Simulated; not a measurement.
**Ionising plutonium step by step, Pu to Pu²³⁺**

How much does each further electron of plutonium cost? Each ion is computed in its NIST ground configuration. Each value is a difference of total energies (Δ-SCF).

Method: scalar-relativistic Kohn-Sham, PBEsol, spin-polarised, spherical densities, finite nucleus; open shells are filled with parallel spins first. Code: a radial shooting solver on a logarithmic mesh, Libxc functionals.

## Step 1: Starting point

- element: plutonium (Z = 94)
- charges: 0 to 23
- first configuration: [Rn] 5f6 7s2
- last configuration: [Xe] 4f14 5d3

Outer shells as boxes (Hund's rule):

Pu
```
[Rn] core
5f [↑ ][↑ ][↑ ][↑ ][↑ ][↑ ][  ]
7s [↑↓]
```

Pu²³⁺
```
[Xe] core
4f [↑↓][↑↓][↑↓][↑↓][↑↓][↑↓][↑↓]
5d [↑ ][↑ ][↑ ][  ][  ]
```

## Step 2: Pu, [Rn] 5f6 7s2

Settings of this run:

```text
Z 94
configuration [Rn] 5f6 7s2
relativity scalar-relativistic
functional pbe_sol,pbe_sol
spin polarised
nucleus finite rms 5.8948 fm
c 137.035999084
```

## Step 3: Pu⁺, [Rn] 5f6 7s1

Input: that of step 2 with these lines changed.

```diff
@@ -1,3 +1,3 @@
 Z 94
-configuration [Rn] 5f6 7s2
+configuration [Rn] 5f6 7s1
 relativity scalar-relativistic
```

## Step 4: Pu²⁺, [Rn] 5f6

Input: that of step 3 with these lines changed.

```diff
@@ -1,3 +1,3 @@
 Z 94
-configuration [Rn] 5f6 7s1
+configuration [Rn] 5f6
 relativity scalar-relativistic
```

## Step 5: Pu³⁺, [Rn] 5f5

Input: that of step 4 with these lines changed.

```diff
@@ -1,3 +1,3 @@
 Z 94
-configuration [Rn] 5f6
+configuration [Rn] 5f5
 relativity scalar-relativistic
```

## Step 6: Pu⁴⁺, [Rn] 5f4

Input: that of step 5 with these lines changed.

```diff
@@ -1,3 +1,3 @@
 Z 94
-configuration [Rn] 5f5
+configuration [Rn] 5f4
 relativity scalar-relativistic
```

## Step 7: Pu⁵⁺, [Rn] 5f3

Input: that of step 6 with these lines changed.

```diff
@@ -1,3 +1,3 @@
 Z 94
-configuration [Rn] 5f4
+configuration [Rn] 5f3 7s0 6d0
 relativity scalar-relativistic
```

## Step 8: Pu⁶⁺, [Hg] 5f3 6p5

Input: that of step 7 with these lines changed.

```diff
@@ -1,3 +1,3 @@
 Z 94
-configuration [Rn] 5f3 7s0 6d0
+configuration [Hg] 5f3 6p5
 relativity scalar-relativistic
```

## Step 9: Pu⁷⁺, [Hg] 5f3 6p4

Input: that of step 8 with these lines changed.

```diff
@@ -1,3 +1,3 @@
 Z 94
-configuration [Hg] 5f3 6p5
+configuration [Hg] 5f3 6p4
 relativity scalar-relativistic
```

## Step 10: Pu⁸⁺, [Hg] 5f3 6p3

Input: that of step 9 with these lines changed.

```diff
@@ -1,3 +1,3 @@
 Z 94
-configuration [Hg] 5f3 6p4
+configuration [Hg] 5f3 6p3 7s0 6d0
 relativity scalar-relativistic
```

## Step 11: Pu⁹⁺, [Hg] 5f3 6p2

Input: that of step 10 with these lines changed.

```diff
@@ -1,3 +1,3 @@
 Z 94
-configuration [Hg] 5f3 6p3 7s0 6d0
+configuration [Hg] 5f3 6p2
 relativity scalar-relativistic
```

## Step 12: Pu¹⁰⁺, [Hg] 5f2 6p2

Input: that of step 11 with these lines changed.

```diff
@@ -1,3 +1,3 @@
 Z 94
-configuration [Hg] 5f3 6p2
+configuration [Hg] 5f2 6p2
 relativity scalar-relativistic
```

## Step 13: Pu¹¹⁺, [Hg] 5f1 6p2

Input: that of step 12 with these lines changed.

```diff
@@ -1,3 +1,3 @@
 Z 94
-configuration [Hg] 5f2 6p2
+configuration [Hg] 5f1 6p2 7s0 6d0
 relativity scalar-relativistic
```

## Step 14: Pu¹²⁺, [Hg] 6p2

Input: that of step 13 with these lines changed.

```diff
@@ -1,3 +1,3 @@
 Z 94
-configuration [Hg] 5f1 6p2 7s0 6d0
+configuration [Hg] 6p2 7s0 5f0
 relativity scalar-relativistic
```

## Step 15: Pu¹³⁺, [Hg] 6p1

Input: that of step 14 with these lines changed.

```diff
@@ -1,3 +1,3 @@
 Z 94
-configuration [Hg] 6p2 7s0 5f0
+configuration [Hg] 6p1
 relativity scalar-relativistic
```

## Step 16: Pu¹⁴⁺, [Hg]

Input: that of step 15 with these lines changed.

```diff
@@ -1,3 +1,3 @@
 Z 94
-configuration [Hg] 6p1
+configuration [Hg]
 relativity scalar-relativistic
```

## Step 17: Pu¹⁵⁺, [Xe] 4f14 5d10 6s1

Input: that of step 16 with these lines changed.

```diff
@@ -1,3 +1,3 @@
 Z 94
-configuration [Hg]
+configuration [Xe] 4f14 5d10 6s1 6p0 7s0
 relativity scalar-relativistic
```

## Step 18: Pu¹⁶⁺, [Xe] 4f14 5d10

Settings of this run:

```text
Z 94
configuration [Xe] 4f14 5d10
relativity scalar-relativistic
functional pbe_sol,pbe_sol
spin polarised
nucleus finite rms 5.8948 fm
c 137.035999084
```

## Step 19: Pu¹⁷⁺, [Xe] 4f14 5d9

Input: that of step 18 with these lines changed.

```diff
@@ -1,3 +1,3 @@
 Z 94
-configuration [Xe] 4f14 5d10
+configuration [Xe] 4f14 5d9 6s0 6p0
 relativity scalar-relativistic
```

## Step 20: Pu¹⁸⁺, [Xe] 4f14 5d8

Input: that of step 19 with these lines changed.

```diff
@@ -1,3 +1,3 @@
 Z 94
-configuration [Xe] 4f14 5d9 6s0 6p0
+configuration [Xe] 4f14 5d8
 relativity scalar-relativistic
```

## Step 21: Pu¹⁹⁺, [Xe] 4f14 5d7

Input: that of step 20 with these lines changed.

```diff
@@ -1,3 +1,3 @@
 Z 94
-configuration [Xe] 4f14 5d8
+configuration [Xe] 4f14 5d7
 relativity scalar-relativistic
```

## Step 22: Pu²⁰⁺, [Xe] 4f14 5d6

Input: that of step 21 with these lines changed.

```diff
@@ -1,3 +1,3 @@
 Z 94
-configuration [Xe] 4f14 5d7
+configuration [Xe] 4f14 5d6
 relativity scalar-relativistic
```

## Step 23: Pu²¹⁺, [Xe] 4f14 5d5

Input: that of step 22 with these lines changed.

```diff
@@ -1,3 +1,3 @@
 Z 94
-configuration [Xe] 4f14 5d6
+configuration [Xe] 4f14 5d5
 relativity scalar-relativistic
```

## Step 24: Pu²²⁺, [Xe] 4f14 5d4

Input: that of step 23 with these lines changed.

```diff
@@ -1,3 +1,3 @@
 Z 94
-configuration [Xe] 4f14 5d5
+configuration [Xe] 4f14 5d4 6s0 6p0
 relativity scalar-relativistic
```

## Step 25: Pu²³⁺, [Xe] 4f14 5d3

Settings of this run:

```text
Z 94
configuration [Xe] 4f14 5d3 6s0 6p0
relativity scalar-relativistic
functional pbe_sol,pbe_sol
spin polarised
nucleus finite rms 5.8948 fm
c 137.035999084
```

What does the calculation give? Wanted: for each run, species; configuration; Δ-SCF; −ε(HOMO); NIST; error.

**Answer**, as computed:

```
species       configuration  Δ-SCF (eV)  −ε(HOMO) (eV)         NIST (eV)  error (%)
     Pu        [Rn] 5f6 7s2       5.766          2.967      6.026 (exp.)       -4.3
    Pu⁺        [Rn] 5f6 7s1      12.035          9.183  11.5 (semi-emp.)       +4.7
   Pu²⁺            [Rn] 5f6      22.819         16.325  21.1 (semi-emp.)       +8.1
   Pu³⁺            [Rn] 5f5      36.796         29.513  35.0 (semi-emp.)       +5.1
   Pu⁴⁺            [Rn] 5f4      52.118         44.205       49 (theory)       +6.4
   Pu⁵⁺            [Rn] 5f3      80.548         60.120       80 (theory)       +0.7
   Pu⁶⁺        [Hg] 5f3 6p5      93.532         75.077       95 (theory)       -1.5
   Pu⁷⁺        [Hg] 5f3 6p4      106.61         90.566      109 (theory)       -2.2
   Pu⁸⁺        [Hg] 5f3 6p3      125.49         106.55      124 (theory)       +1.2
   Pu⁹⁺        [Hg] 5f3 6p2      132.33         122.62      139 (theory)       -4.8
  Pu¹⁰⁺        [Hg] 5f2 6p2      152.23         142.14      159 (theory)       -4.3
  Pu¹¹⁺        [Hg] 5f1 6p2      172.87         162.42      179 (theory)       -3.4
  Pu¹²⁺            [Hg] 6p2      191.54         183.97      200 (theory)       -4.2
  Pu¹³⁺            [Hg] 6p1      206.88         199.36      219 (theory)       -5.5
  Pu¹⁴⁺                [Hg]      263.00         254.42      258 (theory)       +1.9
  Pu¹⁵⁺  [Xe] 4f14 5d10 6s1      282.43         273.72      278 (theory)       +1.6
  Pu¹⁶⁺      [Xe] 4f14 5d10      394.44         381.09      389 (theory)       +1.4
  Pu¹⁷⁺       [Xe] 4f14 5d9      421.87         408.37      416 (theory)       +1.4
  Pu¹⁸⁺       [Xe] 4f14 5d8      449.64         435.99      444 (theory)       +1.3
  Pu¹⁹⁺       [Xe] 4f14 5d7      477.68         463.92      474 (theory)       +0.8
  Pu²⁰⁺       [Xe] 4f14 5d6      505.94         492.10      503 (theory)       +0.6
  Pu²¹⁺       [Xe] 4f14 5d5      542.48         528.09      532 (theory)       +2.0
  Pu²²⁺       [Xe] 4f14 5d4      572.17         557.64      575 (theory)       -0.5
```

In words: Reference values: NIST Atomic Spectra Database (exp. measured, semi-emp. semi-empirical, theory a theoretical value adopted there). The steepest step, after dividing by the final charge, comes at Pu¹⁶⁺ in [Xe] 4f14 5d10, where the value goes from 282.43 to 394.44 eV. There the highest level belongs to another shell. Against the measured or semi-empirical entries the Δ-SCF values err by +3.4 % on average (signed), at worst +8.1 % (Pu²⁺). Minus the highest eigenvalue gives 51 to 97 % of the Δ-SCF value along the ladder. Open shells are spherical and high-spin; term and fine-structure splittings are not resolved. Spin-orbit splitting is averaged out at the scalar-relativistic level.

**Sources of the measured values.**

From NIST Atomic Spectra Database: ionisation energy of Pu 6.02576 eV.

Time and hardware: 24 timed runs behind this took 0.24 to 0.34 s of wall time each (median 0.29 s), on one thread (processor not recorded).
